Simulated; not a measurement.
# C2H7ClF2MoO3: one molecule under many settings, part 2 of 2

Gaussian basis; the settings change from run to run.

## Step 6: PBE-QIDH/cc-pVTZ-DK

Set apart from the defaults: unrestricted orbitals.

in.yaml reads:

```yaml
crystal:
  periodic: [false, false, false]
  atoms:
    - {symbol: C, position_ang: [1.724951, -0.575075, -1.999982]}
    - {symbol: O, position_ang: [1.043209, -0.526440, -0.781238]}
    - {symbol: Mo, position_ang: [-0.107489, 0.655903, -0.017218]}
    - {symbol: O, position_ang: [-1.158909, 0.390833, -1.567240]}
    - {symbol: F, position_ang: [0.915785, 1.994553, -0.826169]}
    - {symbol: F, position_ang: [-1.385304, 1.991738, 0.289958]}
    - {symbol: Cl, position_ang: [1.074791, 1.311724, 1.898003]}
    - {symbol: O, position_ang: [-0.903842, -0.538284, 1.089739]}
    - {symbol: C, position_ang: [-1.198388, -0.925839, 2.393614]}
    - {symbol: H, position_ang: [2.277755, 0.357988, -2.142410]}
    - {symbol: H, position_ang: [2.402218, -1.430243, -1.991531]}
    - {symbol: H, position_ang: [0.988458, -0.686667, -2.802663]}
    - {symbol: H, position_ang: [-1.876335, 1.024364, -1.679555]}
    - {symbol: H, position_ang: [-0.462855, -0.475484, 3.068702]}
    - {symbol: H, position_ang: [-2.200988, -0.576423, 2.653445]}
    - {symbol: H, position_ang: [-1.155963, -2.015246, 2.458846]}
basis:
  gaussian: {orbitals: cc-pVTZ-DK}
magnetization: {spin_polarized: true, initial_magnetization: 0}
hamiltonian: {xc: {name: PBE-QIDH}}
```

Run with:

```console
> dft run in.yaml --threads 4 --pin off --events-out ev --progress --plain --max-ram 41984MiB --backend cuda --devices 0, --max-vram 37GiB
```

What it wrote, cut to the lines that bear on the results:

```text
Functional definition: PBE-QIDH
  name "PBE-QIDH"
  cite "Brémond, Sancho-García, Pérez-Jiménez & Adamo, J. Chem. Phys. 141, 031101 (2014) doi:10.1063/1.4890314"
  cite "Perdew, Burke & Ernzerhof, Phys. Rev. Lett. 77, 3865 (1996) doi:10.1103/PhysRevLett.77.3865"
[...]
2584 factors; integrals over basis functions are off by at most 1.2e-3 eV
[...]
mean field -136440.21199837 eV, -5014.0853084427 hartree, gradient 6.5e-6 eV, S^2 0.000000; 1 other end points of the search recorded, 0 dependent functions left out
26 core orbitals not correlated: weight in the atoms' cores, before any rotation towards them, 1.000 or more for the frozen orbitals, at most 0.000 for the correlated occupied ones
reference -136440.21202230 eV, -5014.0853093223 hartree; 34, 34 occupied and 359, 359 virtual orbitals, 2584 factors
second order -74.40092905 eV of doubles, -0.00000000 eV of singles
Total energy: -136465.01233199 eV, -5014.9967038929 hartree
Relativity: scalar
```

Run time: 13 s. Hardware: 1 × H100 (card shared with other runs) with 4 threads of AMD EPYC 7R13, shared host; peak host memory 2.2 GiB.

⟨S²⟩ 0.000.

## Step 7: wB97X-V/def2-mTZVP

Set apart from the defaults: density fitting with def2-universal-jkfit, the search for lower states set to off.

in.yaml: that of step 6 with these lines changed.

```diff
@@ -20,4 +20,4 @@
 basis:
-  gaussian: {orbitals: cc-pVTZ-DK}
-magnetization: {spin_polarized: true, initial_magnetization: 0}
-hamiltonian: {xc: {name: PBE-QIDH}}
+  gaussian: {orbitals: def2-mTZVP, fitting: {mean_field: def2-universal-jkfit}}
+hamiltonian: {xc: {name: wB97X-V}}
+scf: {lower_state_search: off}
```

Run with:

```console
> dft run in.yaml --threads 4 --pin off --events-out ev --progress --plain --max-ram 41984MiB --backend cpu
```

What it wrote, cut to the lines that bear on the results:

```text
Functional definition: wB97X-V
  name "wB97X-V"
  cite "Mardirossian & Head-Gordon, Phys. Chem. Chem. Phys. 16, 9904 (2014) doi:10.1039/C3CP54374A"
  cite "Becke, J. Chem. Phys. 107, 8554 (1997) doi:10.1063/1.475007"
  cite "Vydrov & Van Voorhis, J. Chem. Phys. 133, 244103 (2010) doi:10.1063/1.3521275"
[...]
      + integral(e_c_pw_opposite_spin*poly(b97_u_opposite, cos0, cos1)) + vv10(b, c)
[...]
1044 factors; integrals over basis functions are off by at most 1.6e0 eV
1044 factors; integrals over basis functions are off by at most 2.2e-6 eV
[...]
mean field -28143.25231485 eV, -1034.2454463892 hartree, gradient 4.9e-6 eV, S^2 0.000000; 0 other end points of the search recorded, 0 dependent functions left out
reference -28143.25231139 eV, -1034.2454462622 hartree; 46, 46 occupied and 178, 178 virtual orbitals, 1044 factors
Total energy: -28143.25231139 eV, -1034.2454462622 hartree
Checks for a lower state left out: stability, starts, cluster_reference, orbital_swaps, neighbouring_geometries, increment
```

Run time: 11 s. Hardware: 4 threads of AMD EPYC 7R13, shared host; peak memory 0.89 GiB.

## Step 8: RPBE/def2-SVPD

Options: charge -1, multiplicity 2, restricted open-shell orbitals, high accuracy, the search for lower states set to off.

in.yaml: that of step 7 with these lines changed.

```diff
@@ -20,4 +20,8 @@
 basis:
-  gaussian: {orbitals: def2-mTZVP, fitting: {mean_field: def2-universal-jkfit}}
-hamiltonian: {xc: {name: wB97X-V}}
+  gaussian: {orbitals: def2-SVPD}
+total_charge: -1
+magnetization: {spin_polarized: false, initial_magnetization: 1}
+hamiltonian: {xc: {name: RPBE}}
+accuracy: high
 scf: {lower_state_search: off}
+output: {forces: true}
```

Run with:

```console
> dft run in.yaml --threads 4 --pin off --events-out ev --progress --plain --max-ram 41984MiB --backend cuda --devices 0, --max-vram 37GiB
```

What it wrote, cut to the lines that bear on the results:

```text
Functional definition: RPBE
  name "RPBE"
  cite "Hammer, Hansen & Nørskov, Phys. Rev. B 59, 7413 (1999) doi:10.1103/PhysRevB.59.7413"
  cite "Perdew, Burke & Ernzerhof, Phys. Rev. Lett. 77, 3865 (1996) doi:10.1103/PhysRevLett.77.3865"
[...]
5525 factors; integrals over basis functions are off by at most 7.6e-9 eV
[...]
mean field -28134.71829573 eV, -1033.9318269710 hartree, gradient 1.2e-8 eV, S^2 0.750000; 0 other end points of the search recorded, 0 dependent functions left out
[...]
reference -28134.71830157 eV, -1033.9318271858 hartree; 47, 46 occupied and 225, 226 virtual orbitals, 5525 factors
Total energy: -28134.71830157 eV, -1033.9318271858 hartree
Atom 0 at     1.724951    -0.575075    -1.999982 Å, force    -0.714979    -0.063492     0.631436 eV/Å
Atom 1 at     1.043209    -0.526440    -0.781238 Å, force     3.189630    -2.361837    -1.198802 eV/Å
[...]
Atom 8 at    -1.198388    -0.925839     2.393614 Å, force     0.147981     0.240670    -0.517164 eV/Å
Atom 9 at     2.277755     0.357988    -2.142410 Å, force     0.414440     0.471781    -0.185853 eV/Å
Atom 10 at     2.402218    -1.430243    -1.991531 Å, force     0.528403    -0.516498    -0.123166 eV/Å
Atom 11 at     0.988458    -0.686667    -2.802663 Å, force    -0.248326    -0.068477    -0.714309 eV/Å
Atom 12 at    -1.876335     1.024364    -1.679555 Å, force    -0.367197     0.519037     0.151524 eV/Å
Atom 13 at    -0.462855    -0.475484     3.068702 Å, force     0.338826     0.196765     0.441692 eV/Å
Atom 14 at    -2.200988    -0.576423     2.653445 Å, force    -0.604108     0.147258     0.282141 eV/Å
Atom 15 at    -1.155963    -2.015246     2.458846 Å, force    -0.012062    -0.686350     0.157625 eV/Å
Dipole moment:    -0.305632    -0.709197    -0.164458 e Å
Checks for a lower state left out: stability, starts, cluster_reference, orbital_swaps, neighbouring_geometries, increment
```

Run time: 9.5 s. Hardware: 1 × H100 (card shared with other runs) with 4 threads of AMD EPYC 7R13, shared host; peak host memory 1.4 GiB.

Largest force 4.146 eV/Å.

## Step 9: PBE-QIDH/def2-SVPD

Set apart from the defaults: charge -1, multiplicity 2, atoms shaken by 0.15 Å, a grid of angular degree 11.

in.yaml reads:

```yaml
crystal:
  periodic: [false, false, false]
  atoms:
    - {symbol: C, position_ang: [1.648952, -0.676139, -2.006468]}
    - {symbol: O, position_ang: [0.868570, -0.389250, -0.952722]}
    - {symbol: Mo, position_ang: [-0.184146, 0.484984, 0.152218]}
    - {symbol: O, position_ang: [-1.069964, 0.499980, -1.581966]}
    - {symbol: F, position_ang: [0.793203, 2.147592, -0.698635]}
    - {symbol: F, position_ang: [-1.262740, 1.921117, 0.313150]}
    - {symbol: Cl, position_ang: [0.805582, 1.094579, 1.679869]}
    - {symbol: O, position_ang: [-0.620408, -0.460651, 1.083715]}
    - {symbol: C, position_ang: [-0.899556, -0.840303, 2.305237]}
    - {symbol: H, position_ang: [2.012753, 0.283879, -2.110659]}
    - {symbol: H, position_ang: [2.378971, -1.372854, -2.003290]}
    - {symbol: H, position_ang: [0.959238, -0.898191, -2.847833]}
    - {symbol: H, position_ang: [-1.896748, 0.920018, -1.772693]}
    - {symbol: H, position_ang: [-0.635511, -0.312587, 2.992578]}
    - {symbol: H, position_ang: [-2.404219, -0.682118, 2.672991]}
    - {symbol: H, position_ang: [-1.231406, -2.034884, 2.609123]}
basis:
  gaussian: {orbitals: def2-SVPD, final_grid: {core_spheres: 5, valence_spheres: 4, degree: 11}}
total_charge: -1
magnetization: {spin_polarized: true, initial_magnetization: 1}
hamiltonian: {xc: {name: PBE-QIDH}}
output: {forces: true}
```

The command is unchanged.

What it wrote, cut to the lines that bear on the results:

```text
Functional definition: PBE-QIDH
  name "PBE-QIDH"
  cite "Brémond, Sancho-García, Pérez-Jiménez & Adamo, J. Chem. Phys. 141, 031101 (2014) doi:10.1063/1.4890314"
  cite "Perdew, Burke & Ernzerhof, Phys. Rev. Lett. 77, 3865 (1996) doi:10.1103/PhysRevLett.77.3865"
[...]
2634 factors; integrals over basis functions are off by at most 9.4e-4 eV
[...]
mean field -28070.03155630 eV, -1031.5546331433 hartree, gradient 8.6e-6 eV, S^2 0.755304; 4 other end points of the search recorded, 0 dependent functions left out
12 core orbitals not correlated: weight in the atoms' cores, before any rotation towards them, 1.000 or more for the frozen orbitals, at most 0.000 for the correlated occupied ones
reference -28070.03157457 eV, -1031.5546338146 hartree; 35, 34 occupied and 225, 226 virtual orbitals, 2634 factors
second order -58.62092892 eV of doubles, -0.00000000 eV of singles
[...]
Atom 6 at     0.805582     1.094579     1.679869 Å, force    10.528851     7.049583    13.185879 eV/Å
Atom 7 at    -0.620408    -0.460651     1.083715 Å, force   -15.576973   -31.130086    26.868123 eV/Å
Atom 8 at    -0.899556    -0.840303     2.305237 Å, force   -11.493810   -11.509491    -3.155348 eV/Å
Atom 9 at     2.012753     0.283879    -2.110659 Å, force     2.076597     2.305718    -1.799836 eV/Å
Atom 10 at     2.378971    -1.372854    -2.003290 Å, force     2.670785    -2.952332     1.114358 eV/Å
Atom 11 at     0.959238    -0.898191    -2.847833 Å, force     0.370074     0.017673    -0.129888 eV/Å
Atom 12 at    -1.896748     0.920018    -1.772693 Å, force    -0.331008     0.646220     0.419918 eV/Å
Atom 13 at    -0.635511    -0.312587     2.992578 Å, force     4.405068     6.540470     8.361761 eV/Å
Atom 14 at    -2.404219    -0.682118     2.672991 Å, force     3.645593     0.326981    -1.536708 eV/Å
Atom 15 at    -1.231406    -2.034884     2.609123 Å, force     2.388659     3.261315    -1.531283 eV/Å
Dipole moment:    -0.410237    -1.492758     0.984392 e Å
```

Wall time 8 s (1 × H100 (card shared with other runs) with 4 threads of AMD EPYC 7R13, shared host); peak host memory 2.4 GiB.

Largest force 49.602 eV/Å, ⟨S²⟩ 0.755.

## Step 10: All runs side by side

```csv
level,charge,multiplicity,geometry,functions,energy (eV),time
r2SCAN0/def2-SVP,1,2,relaxed,182,-28111.042,79 s
PBE-QIDH/cc-pVTZ-DK,-1,2,relaxed,419,-136467.266,26 s
LC-wPBE/def2-mTZVPP,0,1,"relaxed, point charge",253,-28140.180,12 s
wPBEh/def2-mTZVP,0,1,"shaken, point charge",224,-28134.221,12 s
PBE-QIDH/cc-pVTZ-DK,0,1,relaxed,419,-136465.012,13 s
wB97X-V/def2-mTZVP,0,1,relaxed,224,-28143.252,11 s
RPBE/def2-SVPD,-1,2,relaxed,272,-28134.718,9.5 s
PBE-QIDH/def2-SVPD,-1,2,shaken,272,-28089.572,8 s
```

## Step 11: Results

What follows sums up all 2 parts.

```
                                         quantity                    value
                                             runs                        8
                                         quickest  PBE-QIDH/def2-SVPD, 8 s
                                          slowest   r2SCAN0/def2-SVP, 79 s
spread of total energies, same state and geometry              108321.8 eV
```

**Reading.** r2SCAN0/def2-SVP took 10 times as long as PBE-QIDH/def2-SVPD. The jobs differ in tasks and options as well as level. The totals spread over 108322 eV; they can't be compared across methods or bases. Some of these runs are scalar-relativistic and others not, which shifts the totals of all-electron atoms past neon by several eV an atom and more; core potentials, where a basis has them, take the core out of the total altogether.
